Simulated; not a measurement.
**F in [He] 2s2 2p5: an all-electron calculation**

What are the levels of neutral fluorine, how large are its shells, and how does its energy divide?

Program: a radial shooting solver on a logarithmic mesh, Libxc functionals. Level of theory: scalar-relativistic Kohn-Sham, LDA (Slater exchange, Perdew-Wang correlation), spin-polarised, spherical densities, point nucleus; open shells are filled with parallel spins first. These are calculated values, not measurements, unless marked.

## Step 1: The atom as given

- element: fluorine (Z = 9)
- charge: 0
- electrons: 9
- configuration: [He] 2s2 2p5

Outer shells as boxes (Hund's rule):

F
```
[He] core
2s [↑↓]
2p [↑↓][↑↓][↑ ]
```

## Step 2: The calculation

Settings of this run:

```text
Z 9
configuration [He] 2s2 2p5 3s0 3p0 3d0
relativity scalar-relativistic
functional lda,pw
spin polarised
nucleus point
c 137.035999084
```

Launch:

```
$ python run_ks.py task.json out
```

All runs below come from this command, one after another.

Q: Predict the outcome of this run.

As calculated:

```
                        quantity                     value
                    total energy         -99.20339 hartree
exchange-correlation share of it                    9.72 %
                            −T/E                    0.9975
          highest occupied level       2p down, -10.436 eV
    most extended occupied level  2p down, <r> = 1.13 bohr
 radius at density 0.001 e/bohr³                 3.12 bohr
    maxima of the radial density                         2
         ionisation energy, NIST          17.423 (exp.) eV
```

2 principal shells are occupied and 2 maxima appear in the radial density. The top level binds by 10.436 eV, 60 % of the NIST ionisation energy of 17.423 eV; the potential of a semilocal functional falls off too fast, so its top eigenvalue is too shallow. Open shells are spherical and high-spin; term and fine-structure splittings are not resolved.

**Sources of the measured values.**

NIST reports: ionisation energy of F 17.4228 eV.

Timing: the run behind this took 0.13 s on one thread of Arm Neoverse N1. The host was shared with other jobs.
